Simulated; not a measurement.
# CO on a Si(110) slab cut from the Fd-3m phase: tilt and azimuth of an adsorbed molecule

A grid of calculations on CO on a Si(110) slab cut from the Fd-3m phase (12 atoms of substrate and one adsorbate in a 2 × 1 cell), to see where the energy is lowest and how it rises around there.

Program: an electronic-structure code. Level of theory: DFT PBE, scalar-relativistic, plane waves, PAW. These are calculated values, not measurements.

41 further runs of the same task are left out: 41 set aside as unsound or not needed. Runs told in other sessions of the task aren't counted.

## Step 1: The starting structure

It takes space group Fd-3m (No. 227, cubic). The conventional cell has a = 5.470 Å, b = 5.470 Å, c = 5.470 Å, α = 90.00°, β = 90.00°, γ = 90.00°. Si (site symmetry -43m) has 4 Si at 2.37 Å in its first shell of neighbours.

Structure file:

```xyz
2
Lattice="0.0000 2.7348 2.7348 2.7348 0.0000 2.7348 2.7348 2.7348 0.0000" Properties=species:S:1:pos:R:3 pbc="T T T"
Si    2.7348    2.7348    2.7348
Si    4.1021    4.1021    4.1021
```

It is the result of an earlier relaxation at this level (volume 20.45 Å³/atom; gap on the mesh: 0.62 eV).

## Step 2: Setting up the map

Atoms count from 1 in the order of the input.

CO stands on one site of a rigid substrate at a fixed height and bond length while its axis is turned; the height is held at 1.45 Å.

- tilt of the C13-O14 axis from the surface normal: 7 values from 0 to 90 °
- azimuth of the C13-O14 axis from the diagonal of the surface cell: 12 values from 0 to 330 °, periodic

Nothing else is relaxed. Points are written as (first, second).

Below, 8 of the grid's runs; all are launched alike.

## Step 3: The run at (30°, 0°)

A dipole layer in the vacuum cancels the field that periodic copies would set up if the slab's two faces differ.

File input.yaml:

```yaml
crystal:
  lattice:
    - [7.7350711403, 0.0, 0.0]
    - [0.0, 5.4695212563, 0.0]
    - [0.0, 0.0, 21.7238421161]
  atoms:
    - { symbol: Si, position: [0.25, 0.0, 0.1841294914] }
    - { symbol: Si, position: [0.75, 0.0, 0.1841294914] }
    - { symbol: Si, position: [0.0, 0.25, 0.1841294914] }
    - { symbol: Si, position: [0.5, 0.25, 0.1841294914] }
    - { symbol: Si, position: [0.0, 0.5024402206, 0.2710384099] }
    - { symbol: Si, position: [0.5, 0.5024402206, 0.2710384099] }
    - { symbol: Si, position: [0.25, 0.7475597794, 0.2710384099] }
    - { symbol: Si, position: [0.75, 0.7475597794, 0.2710384099] }
    - { symbol: Si, position: [0.25, 0.0098635024, 0.3555467801] }
    - { symbol: Si, position: [0.75, 0.0098635024, 0.3555467801] }
    - { symbol: Si, position: [0.0, 0.2401364976, 0.3555467801] }
    - { symbol: Si, position: [0.5, 0.2401364976, 0.3555467801] }
    - { symbol: C, position: [0.0, 0.0098635024, 0.4222937207] }
    - { symbol: O, position: [0.0432915419, 0.0964465861, 0.4685373577] }
basis:
  ecutwfc: 420
kpoints:
  mp_grid: { grid: [4, 5, 1] }
hamiltonian:
  xc: pbe
  pseudopotentials: { kind: paw, paw: { folder: soft_1 } }
scf:
  occupations: { method: gaussian, width: 0.05 }
output:
  forces: true
  eigenvalues: true
  write_density: true
  write_potential: true
  elf: true
  volumetric_format: npy
efield:
  axis: 3
  dipole_correction: true
  ramp_width: 0.04
```

Command:

```
dft run input.yaml --threads 1 --pin off --max-ram 3072MiB --backend cpu --events-out ev --progress --plain --runs-dir out
```

The program printed, cut to the lines that bear on the results:

```text
Warning: RAYON_NUM_THREADS=1 ignored (pool sized by the plan → 1); use --threads N
[...]
Pseudopotentials: kind: paw
Pseudopotential: Si, paw, valence charge 4, recommended cutoff 420 eV (normal), <dir>
Pseudopotential: C, paw, valence charge 4, recommended cutoff 420 eV (normal), <dir>
Pseudopotential: O, paw, valence charge 6, recommended cutoff 420 eV (normal), <dir>
Functional definition: PBE
[...]
Crystal: 14 atoms, lattice volume = 919.074 Å³
Basis set: ecut = 420 eV, 17947 PW (Γ), exchange–correlation on 108×80×300 points (8 copies of the dense FFT grid, shifted against one another)
Bands: 43, of which v1, the nominal top of the filled ones, is band 29 counted from 1 (28 counted from 0)
Symmetry: 1 space group operations
Space group: P1 (ITA 1), of the structure as read, at distance tolerance 9.7e-5 Å
k-points: 11 of 20 (time reversal used)
[...]
SCF iter   1: F=—  HF=-8439.648851 eV  |F-HF|=—  |Δ(HF+E_count)|=         —  Δρ=3.21e-2  dr2=1.47e1  ethr=3.10e-3  p=-0.000 e·Å  D=-9.78e-8 V/Å  ΔV_dip=0.00 eV  dr2_dipole=1.45e0  V_vac-E_F(+/−)=6.30/6.30 eV  ⟨swp⟩=9.7  Hψ=3102  notcnv=0  defer=16
[...]
SCF iter  11: F=-8436.822430 eV  HF=-8436.822430 eV  |F-HF|=8.04e-8  |Δ(HF+E_count)|=   8.39e-8  Δρ=1.28e-6  dr2=4.63e-8  ethr=1.72e-10  p=-0.090 e·Å  D=-1.77e-2 V/Å  ΔV_dip=0.39 eV  dr2_dipole=1.23e-9  V_vac-E_F(+/−)=5.14/4.76 eV  ⟨swp⟩=25.5  Hψ=5364  notcnv=0
[...]
WARN: The output density's exchange-correlation potential varies sharply where the density is thin. Do not read a vacuum level from v_tot or v_xc, or from such a field of the output density. On a cell that repeats whose density bears no net charge and no dipole along the vacuum's axis use [...]
SCF converged after 11 iterations
Free energy (F): -8436.822430 eV
[...]
E sigma→0 (E₀):  -8436.815305 eV
Entropy (-TS):   -0.014250 eV (-1.018 meV/atom)
Fermi energy:    -1.822689 eV
Dipole field:    D = -0.017769 V/Å  (p = -0.090251 e·Å, saw-weighted, corrected)
Work function:   Φ+ = 5.1443 eV   Φ− = 4.7583 eV
Levels:          The Fermi level and band energies are counted from a zero that moves with the ramp; work functions are not
[...]
--- Forces (eV/Å), atoms counted from 1 ---
  atom   1  Si     0.15120573     0.64440890     0.02099231
  atom   2  Si    -0.14453174     0.55832264     0.01764239
  atom   3  Si    -0.01418372    -0.78065363     0.39095557
  atom   4  Si    -0.01811512    -0.69268857    -0.07102993
  atom   5  Si     0.03063626     0.54985956    -0.02892126
  atom   6  Si    -0.03544928    -0.01445414     0.04943601
  atom   7  Si    -0.10486745    -0.17829429    -0.25575532
  atom   8  Si     0.12982809    -0.22511544    -0.33098256
[...]
--- Band table (eV; the first three rows and the last of 11) ---
[...]
```

Wall time 23 s (1 thread of AMD EPYC 9R45 (Zen 5), shared host); peak memory 0.96 GiB.

From the log: work function 5.14 eV (top face), 4.76 eV (bottom face); dipole along +c -0.090 e·Å per cell.

Density in a lattice plane of the grid's cell (edges 7.74 and 21.72 Å, at 0.000 of the third edge), which holds Si and C.

Ten even steps from '0' (0.00 e/Å³) to '9' (2.14 e/Å³):
```
00000000
00000000
00000000
00000000
00000000
00000000
00000000
00000000
00000000
10000000
92000000
71100011
01010101
00100010
00100010
01010101
01110111
00000000
00000000
00000000
```
Columns run along the first of these edges and rows up along the second, over one cell in 8 and 20 even steps from the bottom left corner. Atoms in the plane (fractional): Si at (0.25, 0.18), Si at (0.75, 0.18), Si at (0.25, 0.36), Si at (0.75, 0.36), C at (0.00, 0.42).

ELF in the same plane.

Values, 12 rows by 6 columns:
```
0.00 0.00 0.00 0.00 0.00 0.00
0.00 0.00 0.00 0.00 0.00 0.00
0.00 0.00 0.00 0.00 0.00 0.00
0.00 0.00 0.00 0.00 0.00 0.00
0.00 0.00 0.00 0.00 0.00 0.00
0.74 0.47 0.00 0.00 0.00 0.03
0.16 0.27 0.68 0.14 0.67 0.47
0.34 0.59 0.58 0.44 0.59 0.65
0.07 0.43 0.42 0.06 0.44 0.44
0.36 0.75 0.76 0.35 0.76 0.75
0.02 0.18 0.18 0.03 0.17 0.18
0.00 0.00 0.00 0.00 0.00 0.00
```
Columns run along the first of these edges and rows up along the second, over one cell in 6 and 12 even steps from the bottom left corner. Atoms in the plane (fractional): Si at (0.25, 0.18), Si at (0.75, 0.18), Si at (0.25, 0.36), Si at (0.75, 0.36), C at (0.00, 0.42).

Both are smooth fields of the valence electrons: close to the nuclei they are not physical.

Outside the cores ELF peaks at 0.95 on the Si–Si line, 1.1 Å from Si; 0.93 beside C, off the lines to its neighbours, 0.8 Å from C; 0.92 beside Si, off the lines to its neighbours, 1.2 Å from Si.

## Step 4: Point (60°, 60°)

input.yaml, as its differences from that of step 3:

```diff
@@ -19,3 +19,3 @@
     - { symbol: C, position: [0.0, 0.0098635024, 0.4222937207] }
-    - { symbol: O, position: [0.0432915419, 0.0964465861, 0.4685373577] }
+    - { symbol: O, position: [-0.0543436534, 0.1766818809, 0.448992497] }
 basis:
@@ -32,6 +32,2 @@
   eigenvalues: true
-  write_density: true
-  write_potential: true
-  elf: true
-  volumetric_format: npy
 efield:
```

Command:

```
dft run input.yaml --threads 1 --pin off --max-ram 3072MiB --backend cpu --events-out ev --progress --plain --runs-dir out
```

The program printed, cut to the lines that bear on the results:

```text
[...]
SCF converged after 10 iterations
Free energy (F): -8435.990327 eV
[...]
E sigma→0 (E₀):  -8435.985820 eV
Entropy (-TS):   -0.009013 eV (-0.644 meV/atom)
Fermi energy:    -1.725024 eV
Dipole field:    D = 0.002048 V/Å  (p = 0.010401 e·Å, saw-weighted, corrected)
Work function:   Φ+ = 4.8020 eV   Φ− = 4.8465 eV
Levels:          The Fermi level and band energies are counted from a zero that moves with the ramp; work functions are not
[...]
--- Forces (eV/Å), atoms counted from 1 ---
  atom   1  Si     0.09707617     0.49203273     0.08277988
  atom   2  Si    -0.11704946     0.53250694     0.18874336
  atom   3  Si     0.07079934    -0.36337344     0.13376352
  atom   4  Si    -0.03879167    -0.68344727    -0.12134735
  atom   5  Si     0.01583174     0.42271753    -0.40904491
  atom   6  Si     0.08329906    -0.01218153     0.15693354
  atom   7  Si    -0.17150345    -0.13820270    -0.21257999
  atom   8  Si    -0.00400239    -0.14840549    -0.18955176
[...]
--- Band table (eV; the first three rows and the last of 11) ---
[...]
```

Run time: 17 s. Hardware: 1 thread of AMD EPYC 9R45 (Zen 5), shared host; peak memory 0.93 GiB.

Read from this run: work function 4.80 eV (top face), 4.85 eV (bottom face); dipole along +c 0.010 e·Å per cell.

## Step 5: Grid point (90°, 240°)

input.yaml, as its differences from that of step 4:

```diff
@@ -19,3 +19,3 @@
     - { symbol: C, position: [0.0, 0.0098635024, 0.4222937207] }
-    - { symbol: O, position: [-0.0543436534, 0.1766818809, 0.448992497] }
+    - { symbol: O, position: [0.0627506459, -0.1827617691, 0.4222937207] }
 basis:
```

Command:

```
dft run input.yaml --threads 1 --pin off --max-ram 3072MiB --backend cpu --events-out ev --progress --plain --runs-dir out
```

The program printed, cut to the lines that bear on the results:

```text
[...]
SCF converged after 12 iterations
Free energy (F): -8436.642224 eV
[...]
E sigma→0 (E₀):  -8436.633737 eV
Entropy (-TS):   -0.016975 eV (-1.213 meV/atom)
Fermi energy:    -1.617152 eV
Dipole field:    D = 0.010471 V/Å  (p = 0.053185 e·Å, saw-weighted, corrected)
Work function:   Φ+ = 4.5828 eV   Φ− = 4.8102 eV
Levels:          The Fermi level and band energies are counted from a zero that moves with the ramp; work functions are not
[...]
--- Forces (eV/Å), atoms counted from 1 ---
  atom   1  Si     0.05885588     0.52601645     0.14071054
  atom   2  Si    -0.14058963     0.75228596     0.15169083
  atom   3  Si     0.04871742    -0.64163955     0.22597640
  atom   4  Si     0.05587382    -0.65289736    -0.14320185
  atom   5  Si     0.13444581     0.45366476    -0.34141892
  atom   6  Si    -0.05402164    -0.02041612     0.05625781
  atom   7  Si    -0.05725973    -0.13313761    -0.21115288
  atom   8  Si     0.00134005    -0.10636886    -0.07396776
[...]
--- Band table (eV; the first three rows and the last of 11) ---
[...]
```

Wall time 17 s (1 thread of AMD EPYC 9R45 (Zen 5), shared host); peak memory 0.94 GiB.

This gives work function 4.58 eV (top face), 4.81 eV (bottom face); dipole along +c 0.053 e·Å per cell.

## Step 6: Grid point (30°, 30°)

input.yaml, as its differences from that of step 5:

```diff
@@ -19,3 +19,3 @@
     - { symbol: C, position: [0.0, 0.0098635024, 0.4222937207] }
-    - { symbol: O, position: [0.0627506459, -0.1827617691, 0.4222937207] }
+    - { symbol: O, position: [0.0068798322, 0.1154583953, 0.4685373577] }
 basis:
```

Command:

```
dft run input.yaml --threads 1 --pin off --max-ram 3072MiB --backend cpu --events-out ev --progress --plain --runs-dir out
```

The program printed, cut to the lines that bear on the results:

```text
[...]
SCF converged after 11 iterations
Free energy (F): -8436.853920 eV
[...]
E sigma→0 (E₀):  -8436.846819 eV
Entropy (-TS):   -0.014202 eV (-1.014 meV/atom)
Fermi energy:    -1.830168 eV
Dipole field:    D = -0.017321 V/Å  (p = -0.087977 e·Å, saw-weighted, corrected)
Work function:   Φ+ = 5.1495 eV   Φ− = 4.7732 eV
Levels:          The Fermi level and band energies are counted from a zero that moves with the ramp; work functions are not
[...]
--- Forces (eV/Å), atoms counted from 1 ---
  atom   1  Si     0.15650837     0.59572612     0.01064555
  atom   2  Si    -0.15469869     0.58222059     0.00891692
  atom   3  Si    -0.00294438    -0.72117157     0.35964536
  atom   4  Si    -0.00261953    -0.71633942    -0.08852053
  atom   5  Si     0.00259095     0.52056652     0.02471239
  atom   6  Si    -0.00601020    -0.00902392     0.08979689
  atom   7  Si    -0.13997232    -0.19518832    -0.28937224
  atom   8  Si     0.14600500    -0.20381831    -0.29928007
[...]
--- Band table (eV; the first three rows and the last of 11) ---
[...]
```

Run time: 18 s. Hardware: 1 thread of AMD EPYC 9R45 (Zen 5), shared host; peak memory 0.94 GiB.

This gives work function 5.15 eV (top face), 4.77 eV (bottom face); dipole along +c -0.088 e·Å per cell.

## Step 7: Point (30°, 210°)

input.yaml, as its differences from that of step 6:

```diff
@@ -19,3 +19,3 @@
     - { symbol: C, position: [0.0, 0.0098635024, 0.4222937207] }
-    - { symbol: O, position: [0.0068798322, 0.1154583953, 0.4685373577] }
+    - { symbol: O, position: [-0.0068798322, -0.0957313905, 0.4685373577] }
 basis:
@@ -32,2 +32,6 @@
   eigenvalues: true
+  write_density: true
+  write_potential: true
+  elf: true
+  volumetric_format: npy
 efield:
```

Command:

```
dft run input.yaml --threads 1 --pin off --max-ram 3072MiB --backend cpu --events-out ev --progress --plain --runs-dir out
```

The program printed, cut to the lines that bear on the results:

```text
Warning: RAYON_NUM_THREADS=1 ignored (pool sized by the plan → 1); use --threads N
[...]
Pseudopotentials: kind: paw
Pseudopotential: Si, paw, valence charge 4, recommended cutoff 420 eV (normal), <dir>
Pseudopotential: C, paw, valence charge 4, recommended cutoff 420 eV (normal), <dir>
Pseudopotential: O, paw, valence charge 6, recommended cutoff 420 eV (normal), <dir>
Functional definition: PBE
[...]
Crystal: 14 atoms, lattice volume = 919.074 Å³
Basis set: ecut = 420 eV, 17947 PW (Γ), exchange–correlation on 108×80×300 points (8 copies of the dense FFT grid, shifted against one another)
Bands: 43, of which v1, the nominal top of the filled ones, is band 29 counted from 1 (28 counted from 0)
Symmetry: 1 space group operations
Space group: P1 (ITA 1), of the structure as read, at distance tolerance 9.7e-5 Å
k-points: 11 of 20 (time reversal used)
[...]
WARN: The output density's exchange-correlation potential varies sharply where the density is thin. Do not read a vacuum level from v_tot or v_xc, or from such a field of the output density. On a cell that repeats whose density bears no net charge and no dipole along the vacuum's axis use [...]
SCF converged after 11 iterations
Free energy (F): -8437.698153 eV
[...]
E sigma→0 (E₀):  -8437.694766 eV
Entropy (-TS):   -0.006774 eV (-0.484 meV/atom)
Fermi energy:    -1.821243 eV
Dipole field:    D = -0.019691 V/Å  (p = -0.100013 e·Å, saw-weighted, corrected)
Work function:   Φ+ = 5.1628 eV   Φ− = 4.7351 eV
Levels:          The Fermi level and band energies are counted from a zero that moves with the ramp; work functions are not
[...]
--- Forces (eV/Å), atoms counted from 1 ---
  atom   1  Si     0.10141216     0.73186592     0.18086962
  atom   2  Si    -0.10013382     0.72359955     0.17845879
  atom   3  Si    -0.00184114    -0.64734050     0.30734674
  atom   4  Si    -0.00100827    -0.67237654    -0.15079282
  atom   5  Si    -0.02296021     0.68670847    -0.81033716
  atom   6  Si    -0.00126943    -0.00802112    -0.02982229
  atom   7  Si     0.04537405    -0.16403520    -0.09701515
  atom   8  Si    -0.03370504    -0.15967694    -0.08549540
[...]
--- Band table (eV; the first three rows and the last of 11) ---
[...]
```

Wall time 26 s (1 thread of AMD EPYC 9R45 (Zen 5), shared host); peak memory 0.96 GiB.

Read from this run: work function 5.16 eV (top face), 4.74 eV (bottom face); dipole along +c -0.100 e·Å per cell.

Density in a lattice plane of the grid's cell (edges 5.47 and 21.72 Å, at 0.000 of the third edge), which holds Si and C and O.

Values in e/Å³, 12 rows by 6 columns:
```
0.00 0.00 0.00 0.00 0.00 0.00
0.00 0.00 0.00 0.00 0.00 0.00
0.00 0.00 0.00 0.00 0.00 0.00
0.00 0.00 0.00 0.00 0.00 0.00
0.00 0.00 0.00 0.00 0.00 0.00
0.48 0.02 0.00 0.00 0.02 0.74
1.56 0.64 0.11 0.02 0.02 0.32
0.15 0.31 0.46 0.23 0.06 0.04
0.04 0.12 0.42 0.26 0.26 0.06
0.13 0.29 0.32 0.12 0.02 0.03
0.00 0.01 0.01 0.00 0.00 0.00
0.00 0.00 0.00 0.00 0.00 0.00
```
Columns run along the first of these edges and rows up along the second, over one cell in 6 and 12 even steps from the bottom left corner. Atoms in the plane (fractional): Si at (0.25, 0.18), Si at (0.50, 0.27), Si at (0.24, 0.36), C at (0.01, 0.42), O at (0.90, 0.47).

ELF in the same plane.

Values, 12 rows by 6 columns:
```
0.00 0.00 0.00 0.00 0.00 0.00
0.00 0.00 0.00 0.00 0.00 0.00
0.00 0.00 0.00 0.00 0.00 0.00
0.00 0.00 0.00 0.00 0.00 0.00
0.00 0.00 0.00 0.00 0.00 0.00
0.78 0.10 0.00 0.00 0.32 0.86
0.09 0.88 0.70 0.38 0.02 0.49
0.42 0.45 0.80 0.73 0.14 0.03
0.07 0.37 0.85 0.40 0.54 0.09
0.36 0.44 0.75 0.84 0.06 0.04
0.02 0.12 0.35 0.18 0.00 0.00
0.00 0.00 0.00 0.00 0.00 0.00
```
Columns run along the first of these edges and rows up along the second, over one cell in 6 and 12 even steps from the bottom left corner. Atoms in the plane (fractional): Si at (0.25, 0.18), Si at (0.50, 0.27), Si at (0.24, 0.36), C at (0.01, 0.42), O at (0.90, 0.47).

Both are smooth fields of the valence electrons: close to the nuclei they are not physical.

Maxima of ELF outside the ion cores: 0.95 on the Si–Si line, 1.1 Å from Si; 0.92 beside Si, off the lines to its neighbours, 1.1 Å from Si; 0.91 on the C–Si line, 0.7 Å from C.

## Step 8: The run at (60°, 210°)

input.yaml, as its differences from that of step 7:

```diff
@@ -19,3 +19,3 @@
     - { symbol: C, position: [0.0, 0.0098635024, 0.4222937207] }
-    - { symbol: O, position: [-0.0068798322, -0.0957313905, 0.4685373577] }
+    - { symbol: O, position: [-0.0119162189, -0.1730322171, 0.448992497] }
 basis:
@@ -32,6 +32,2 @@
   eigenvalues: true
-  write_density: true
-  write_potential: true
-  elf: true
-  volumetric_format: npy
 efield:
```

Command:

```
dft run input.yaml --threads 1 --pin off --max-ram 3072MiB --backend cpu --events-out ev --progress --plain --runs-dir out
```

The program printed, cut to the lines that bear on the results:

```text
Warning: RAYON_NUM_THREADS=1 ignored (pool sized by the plan → 1); use --threads N
[...]
Pseudopotentials: kind: paw
Pseudopotential: Si, paw, valence charge 4, recommended cutoff 420 eV (normal), <dir>
Pseudopotential: C, paw, valence charge 4, recommended cutoff 420 eV (normal), <dir>
Pseudopotential: O, paw, valence charge 6, recommended cutoff 420 eV (normal), <dir>
Functional definition: PBE
[...]
Crystal: 14 atoms, lattice volume = 919.074 Å³
Basis set: ecut = 420 eV, 17947 PW (Γ), exchange–correlation on 108×80×300 points (8 copies of the dense FFT grid, shifted against one another)
Bands: 43, of which v1, the nominal top of the filled ones, is band 29 counted from 1 (28 counted from 0)
Symmetry: 1 space group operations
Space group: P1 (ITA 1), of the structure as read, at distance tolerance 9.7e-5 Å
k-points: 11 of 20 (time reversal used)
[...]
SCF converged after 10 iterations
Free energy (F): -8437.442487 eV
[...]
E sigma→0 (E₀):  -8437.439777 eV
Entropy (-TS):   -0.005421 eV (-0.387 meV/atom)
Fermi energy:    -1.713281 eV
Dipole field:    D = -0.002459 V/Å  (p = -0.012489 e·Å, saw-weighted, corrected)
Work function:   Φ+ = 4.8362 eV   Φ− = 4.7828 eV
Levels:          The Fermi level and band energies are counted from a zero that moves with the ramp; work functions are not
[...]
--- Forces (eV/Å), atoms counted from 1 ---
  atom   1  Si     0.08908917     0.70876704     0.20969429
  atom   2  Si    -0.08492423     0.66760367     0.20472342
  atom   3  Si    -0.00714839    -0.50283513     0.20723376
  atom   4  Si    -0.00569028    -0.64582417    -0.17566505
  atom   5  Si    -0.04452208     0.59252804    -0.83092820
  atom   6  Si    -0.00220001     0.00844475     0.02227139
  atom   7  Si     0.05690558    -0.13560880    -0.02038437
  atom   8  Si    -0.03160772    -0.13299261    -0.01261378
[...]
--- Band table (eV; the first three rows and the last of 11) ---
[...]
```

It took 20 s on 1 thread of AMD EPYC 9R45 (Zen 5), shared host; peak memory 0.93 GiB.

This gives work function 4.84 eV (top face), 4.78 eV (bottom face); dipole along +c -0.012 e·Å per cell.

(Part 1 of 2 ends here.)
